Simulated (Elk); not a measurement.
# SnTe3 (Fm-3m) in Elk: reference runs

How does SnTe3 come out in PBEsol? The cell is run as given and disturbed.

Program: Elk 11.2.3 (patched build). These are calculated values, not measurements. Logs are shortened: lines on timing, memory, paths and dates and some standing lists are left out, and cuts for length are marked.

## 1. The crystal as given

It takes space group Fm-3m (No. 225, cubic). The conventional cell has a = 7.722 Å, b = 7.722 Å, c = 7.722 Å, α = 90.00°, β = 90.00°, γ = 90.00°. Te (site symmetry m-3m) is surrounded by 8 Te at 3.34 Å. Around Te (site symmetry -43m) lie 4 Te at 3.34 Å and 4 Sn at 3.34 Å. Sn (site symmetry m-3m) is surrounded by 8 Te at 3.34 Å.

The cell comes from a database or a generator and needn't be the stable form of this composition.

## 2. Single point, PBEsol

elk.in

```
tasks
  0
  33
  43
  53

xctype
  22

rgkmax
  10.0

gmaxvr
  20.0

lmaxapw
  10

lmaxo
  8

nrmtscf
  1.5

nxlo
  2

lorbcnd
  .true.

nempty
  8

epspot
  1e-06

epsengy
  1e-05

maxscl
  120

stype
  3

swidth
  0.001837466

tforce
  .true.

plot3d
  0 0 0
  1 0 0
  0 1 0
  0 0 1
  28 28 28

tshift
  .false.

sppath
  './'

avec
  0.00000000000 7.29664641720 7.29664641720
  7.29664641720 0.00000000000 7.29664641720
  7.29664641720 7.29664641720 0.00000000000

atoms
  2
  'Te.in'
  3
  0.5000000000 0.5000000000 0.5000000000   0.000 0.000 0.000
  0.7500000000 0.7500000000 0.7500000000   0.000 0.000 0.000
  0.2500000000 0.2500000000 0.2500000000   0.000 0.000 0.000
  'Sn.in'
  1
  0.0000000000 0.0000000000 0.0000000000   0.000 0.000 0.000

ngridk
  6 6 6
```

Te.in

```
 'Te'                                       : spsymb
 'tellurium'                                : spname
  -52.0000                                  : spzn
   232600.5708                              : spmass
  0.277350E-06    2.6000    40.9670    600    : rminsp, rmt, rmaxsp, nrmt
  17                                        : nstsp
   1   0   1   2.00000  T                   : nsp, lsp, ksp, occsp, spcore
   2   0   1   2.00000  T
   2   1   1   2.00000  T
   2   1   2   4.00000  T
   3   0   1   2.00000  T
   3   1   1   2.00000  T
   3   1   2   4.00000  T
   3   2   2   4.00000  T
   3   2   3   6.00000  T
   4   0   1   2.00000  T
   4   1   1   2.00000  T
   4   1   2   4.00000  T
   4   2   2   4.00000  F
   4   2   3   6.00000  F
   5   0   1   2.00000  F
   5   1   1   2.00000  F
   5   1   2   2.00000  F
   1                                        : apword
    0.1500   0  F                           : apwe0, apwdm, apwve
   0                                        : nlx
   5                                        : nlorb
   0   2                                    : lorbl, lorbord
    0.1500   0  F                           : lorbe0, lorbdm, lorbve
    0.1500   1  F
   1   2                                    : lorbl, lorbord
    0.1500   0  F                           : lorbe0, lorbdm, lorbve
    0.1500   1  F
   2   2                                    : lorbl, lorbord
    0.1500   0  F                           : lorbe0, lorbdm, lorbve
    0.1500   1  F
   2   2                                    : lorbl, lorbord
    0.1500   0  F                           : lorbe0, lorbdm, lorbve
   -1.5022   0  T
   0   2                                    : lorbl, lorbord
    0.1500   0  F                           : lorbe0, lorbdm, lorbve
   -0.5594   0  T
```

Sn.in

```
 'Sn'                                       : spsymb
 'tin'                                      : spname
  -50.0000                                  : spzn
   216395.0922                              : spmass
  0.282843E-06    2.6000    49.2770    600    : rminsp, rmt, rmaxsp, nrmt
  17                                        : nstsp
   1   0   1   2.00000  T                   : nsp, lsp, ksp, occsp, spcore
   2   0   1   2.00000  T
   2   1   1   2.00000  T
   2   1   2   4.00000  T
   3   0   1   2.00000  T
   3   1   1   2.00000  T
   3   1   2   4.00000  T
   3   2   2   4.00000  T
   3   2   3   6.00000  T
   4   0   1   2.00000  T
   4   1   1   2.00000  F
   4   1   2   4.00000  F
   4   2   2   4.00000  F
   4   2   3   6.00000  F
   5   0   1   2.00000  F
   5   1   1   1.00000  F
   5   1   2   1.00000  F
   1                                        : apword
    0.1500   0  F                           : apwe0, apwdm, apwve
   0                                        : nlx
   5                                        : nlorb
   0   2                                    : lorbl, lorbord
    0.1500   0  F                           : lorbe0, lorbdm, lorbve
    0.1500   1  F
   1   2                                    : lorbl, lorbord
    0.1500   0  F                           : lorbe0, lorbdm, lorbve
    0.1500   1  F
   2   2                                    : lorbl, lorbord
    0.1500   0  F                           : lorbe0, lorbdm, lorbve
    0.1500   1  F
   1   2                                    : lorbl, lorbord
    0.1500   0  F                           : lorbe0, lorbdm, lorbve
   -3.1993   0  T
   2   2                                    : lorbl, lorbord
    0.1500   0  F                           : lorbe0, lorbdm, lorbve
   -0.9327   0  T
```

Potentials or basis: APW+lo converged.

Command:

```
> OMP_NUM_THREADS=4 elk
```

INFO.OUT:

```text
┌─────────────────────────┐
│ Elk code version 11.2.3 │
└─────────────────────────┘

All units are atomic (Hartree, Bohr, etc.)

┌─────────────────────────────────────────────────┐
│ Ground-state run starting from atomic densities │
└─────────────────────────────────────────────────┘

Lattice vectors :
   0.000000000       7.296646417       7.296646417
   7.296646417       0.000000000       7.296646417
   7.296646417       7.296646417       0.000000000

Reciprocal lattice vectors :
 -0.4305529519      0.4305529519      0.4305529519
  0.4305529519     -0.4305529519      0.4305529519
  0.4305529519      0.4305529519     -0.4305529519

Unit cell volume      :    776.9622180
Brillouin zone volume :   0.3192564680

Muffin-tin inner radius fraction :   0.1000000000E-01

Nuclei treated as point charges

Species : 1 (Te)
 parameters loaded from : Te.in
 name : tellurium
 nuclear charge    :   -52.00000000
 electronic charge :    52.00000000
 atomic mass :    232600.5708
 muffin-tin radius :    2.600000000
 number of radial points in muffin-tin :    897
 inner part over the whole radius :   0.9944717976E-02
 number on inner part of muffin-tin    :    646
 approximate nuclear radius :   0.8944870508E-04
 number of mesh points to nuclear radius :    338
 atomic positions (lattice), magnetic fields (Cartesian) :
  1 :   0.50000000  0.50000000  0.50000000    0.00000000  0.00000000  0.00000000
  2 :  -0.25000000 -0.25000000 -0.25000000    0.00000000  0.00000000  0.00000000
  3 :   0.25000000  0.25000000  0.25000000    0.00000000  0.00000000  0.00000000

Species : 2 (Sn)
 parameters loaded from : Sn.in
 name : tin
 nuclear charge    :   -50.00000000
 electronic charge :    50.00000000
 atomic mass :    216395.0922
 muffin-tin radius :    2.600000000
 number of radial points in muffin-tin :    897
 inner part over the whole radius :   0.9999503718E-02
 number on inner part of muffin-tin    :    646
 approximate nuclear radius :   0.8828114845E-04
 number of mesh points to nuclear radius :    336
 atomic positions (lattice), magnetic fields (Cartesian) :
  1 :   0.00000000  0.00000000  0.00000000    0.00000000  0.00000000  0.00000000

Total number of atoms per unit cell :    4
Total muffin-tin volume :    294.4887066
 ratio of muffin-tin to unit cell volume :   0.3790257747

Spin treatment :
 spin-unpolarised

Number of Bravais lattice symmetries :   48
Number of crystal symmetries         :   48
[... 121 lines left out ...]
 correlation                 :     -12.615528893775
 electron entropic           :    -0.11847700934041E-02
 total energy                :     -26560.026372172
[... 10 lines left out ...]
 core                        :    138.0000000
 valence                     :    68.00000000
 interstitial                :    8.797625493
 muffin-tins (core leakage)
  species : 1 (Te)
   atom 1                    :    49.57099761     (  0.4078840719E-03)
   atom 2                    :    49.86169821     (  0.4084384351E-03)
   atom 3                    :    49.86169821     (  0.4084384351E-03)
  species : 2 (Sn)
   atom 1                    :    47.90798047     (  0.6665996197E-04)
 total in muffin-tins        :    197.2023745
 total calculated charge     :    205.9987598
 total charge                :    206.0000000
 error                       :   0.1240247572E-02

RMS change in Kohn-Sham potential (target) :   0.8340876825E-01 (  0.1000000000E-05)
Absolute change in total energy (target)   :   0.2026300279     (  0.1000000000E-04)

[... 14 loops left out; their totals and residuals stand in TOTENERGY.OUT and RMSDVS.OUT ...]

┌──────────────────┐
│ Loop number : 17 │
└──────────────────┘

Energies :
 Fermi                       :     0.26021323290955
 sum of occupied eigenvalues :     -16102.440562971
 electron kinetic            :      28054.116753946
 core electron kinetic       :      27312.829455633
 Coulomb                     :     -53930.248769592
 Coulomb potential           :     -43259.410336167
 nuclear-nuclear             :     -2646.0209217150
 electron-nuclear            :     -59355.197604791
 Madelung                    :     -32300.543601509
 xc potential                :     -897.14698074965
 exchange                    :     -669.66032894130
 correlation                 :     -12.616315811443
 electron entropic           :    -0.12368265360635E-02
 total energy                :     -26558.409897226
[... 10 lines left out ...]
 core                        :    138.0000000
 valence                     :    68.00000000
 interstitial                :    8.654767069
 muffin-tins (core leakage)
  species : 1 (Te)
   atom 1                    :    49.74132002     (  0.3941513261E-03)
   atom 2                    :    49.83018479     (  0.3978306204E-03)
   atom 3                    :    49.83018479     (  0.3978306204E-03)
  species : 2 (Sn)
   atom 1                    :    47.94354333     (  0.6486956437E-04)
 total in muffin-tins        :    197.3452329
 total calculated charge     :    205.9987995
 total charge                :    206.0000000
 error                       :   0.1200463036E-02

RMS change in Kohn-Sham potential (target) :   0.6516101772E-08 (  0.1000000000E-05)
Absolute change in total energy (target)   :   0.7887821994E-05 (  0.1000000000E-04)

Convergence targets achieved

┌──────────────────┐
│ Loop number : 18 │
└──────────────────┘

Energies :
 Fermi                       :     0.26021323667329
 sum of occupied eigenvalues :     -16102.440562278
 electron kinetic            :      28054.116755212
 core electron kinetic       :      27312.829456608
 Coulomb                     :     -53930.248770374
 Coulomb potential           :     -43259.410337010
 nuclear-nuclear             :     -2646.0209217150
 electron-nuclear            :     -59355.197605517
 Madelung                    :     -32300.543601870
 xc potential                :     -897.14698047992
 exchange                    :     -669.66032894713
 correlation                 :     -12.616315811861
 electron entropic           :    -0.12368265593559E-02
 total energy                :     -26558.409896748
[... 10 lines left out ...]
 core                        :    138.0000000
 valence                     :    68.00000000
 interstitial                :    8.654767120
 muffin-tins (core leakage)
  species : 1 (Te)
   atom 1                    :    49.74132000     (  0.3941513273E-03)
   atom 2                    :    49.83018478     (  0.3978306219E-03)
   atom 3                    :    49.83018478     (  0.3978306219E-03)
  species : 2 (Sn)
   atom 1                    :    47.94354332     (  0.6486956359E-04)
 total in muffin-tins        :    197.3452329
 total calculated charge     :    205.9987995
 total charge                :    206.0000000
 error                       :   0.1200463040E-02

┌──────────────────────────────┐
│ Self-consistent loop stopped │
└──────────────────────────────┘

Warning : core states of species 1 leak from the muffin-tin :   0.3978306219E-03

Wrote STATE.OUT

Warning : forces can be off the total's slope at a low rgkmax or by a GGA

Forces :
 species :    1 (Te)
  atom :    1
   Hellmann-Feynman          :     0.00000000   -0.00000000   -0.00000000
   IBS                       :    -0.00000000    0.00000000    0.00000000
   total force               :     0.00000000   -0.00000000   -0.00000000
   total magnitude           :     0.00000000
  atom :    2
   Hellmann-Feynman          :     0.00000000   -0.00000000   -0.00000000
   IBS                       :    -0.00000000    0.00000000    0.00000000
   total force               :     0.00000000    0.00000000    0.00000000
   total magnitude           :     0.00000000
  atom :    3
   Hellmann-Feynman          :    -0.00000000   -0.00000000    0.00000000
   IBS                       :     0.00000000    0.00000000   -0.00000000
   total force               :    -0.00000000   -0.00000000    0.00000000
   total magnitude           :     0.00000000
 species :    2 (Sn)
  atom :    1
   Hellmann-Feynman          :    -0.00000000   -0.00000000   -0.00000000
   IBS                       :     0.00000000    0.00000000    0.00000000
   total force               :     0.00000000   -0.00000000   -0.00000000
   total magnitude           :     0.00000000
```

Wall time 2.3 min (4 threads of Arm Neoverse V2, shared host); peak memory 0.69 GiB.

What came out:

- Free energy: -722691.1498 eV
- Band gap on the k mesh: none (metal or under the smearing width)
- Density of states at the Fermi level: 3.93 states/eV per cell

Caveat: forces at this basis size can be off by some per cent; some core charge leaks from the spheres. Spin-orbit coupling is left out, which matters for the levels of Te.

## 3. Single point, PBEsol (atoms moved at random, drawn with an rms of 0.05 Å)

elk.in

```
tasks
  0

xctype
  22

rgkmax
  10.0

gmaxvr
  20.0

lmaxapw
  10

lmaxo
  10

nrmtscf
  1.5

nxlo
  2

lorbcnd
  .true.

nempty
  8

epspot
  1e-06

epsengy
  1e-05

maxscl
  120

stype
  3

swidth
  0.001837466

tforce
  .true.

sppath
  './'

avec
  0.00000000000 7.29664641720 7.29664641720
  7.29664641720 0.00000000000 7.29664641720
  7.29664641720 7.29664641720 0.00000000000

atoms
  2
  'Te.in'
  3
  0.5007980000 0.5096270000 0.4881580000   0.000 0.000 0.000
  0.7532820000 0.7468250000 0.7493670000   0.000 0.000 0.000
  0.2405010000 0.2563630000 0.2558820000   0.000 0.000 0.000
  'Sn.in'
  1
  -0.0002900000 0.0001040000 -0.0006580000   0.000 0.000 0.000

ngridk
  6 6 6
```

Te.in is that of step 2.

Sn.in is that of step 2.

Potentials or basis: APW+lo converged.

Command:

```
> OMP_NUM_THREADS=4 elk
```

Run time: 50 min. Hardware: 4 threads of Arm Neoverse V2, shared host; peak memory 1.2 GiB.

It converged, with:

| Quantity | Value |
| --- | --- |
| Free energy | -722691.1509 eV |
| Largest force | 0.089 eV/Å |
| Band gap on the k mesh | none (metal or under the smearing width) |
| Density of states at the Fermi level | 4.10 states/eV per cell |

Forces on the atoms (eV/Å):
```
Te  -0.041 -0.027  0.036
Te   0.064  0.029 -0.056
Te  -0.003  0.051 -0.038
Sn  -0.019 -0.053  0.058
```

Levels at points of the mesh, in eV from the Fermi level:
| k point | band 32 | band 33 | band 34 | band 35 | band 36 | band 37 |
| --- | --- | --- | --- | --- | --- | --- |
| (0.00, 0.00, 0.00) | -3.15 | -3.08 | -1.94 | -1.84 | -1.70 | 3.06 |
| (0.50, 0.00, 0.00) | -2.07 | -1.91 | 0.32 | 0.36 | 1.27 | 1.81 |
| (0.00, 0.50, 0.00) | -1.98 | -1.93 | 0.41 | 0.47 | 1.27 | 1.74 |
| (0.50, 0.50, 0.00) | -0.57 | -0.56 | 0.01 | 0.19 | 0.25 | 2.11 |
| (0.00, 0.00, 0.50) | -2.02 | -1.91 | 0.39 | 0.46 | 1.29 | 1.74 |
| (0.50, 0.00, 0.50) | -0.57 | -0.56 | 0.02 | 0.19 | 0.24 | 2.11 |
| (0.00, 0.50, 0.50) | -0.58 | -0.55 | 0.06 | 0.16 | 0.24 | 2.11 |
| (0.50, 0.50, 0.50) | -2.03 | -1.92 | 0.35 | 0.42 | 1.26 | 1.75 |

Caveat: forces at this basis size can be off by some per cent; some core charge leaks from the spheres. The run has no spin-orbit coupling, so splittings on Te are missing.
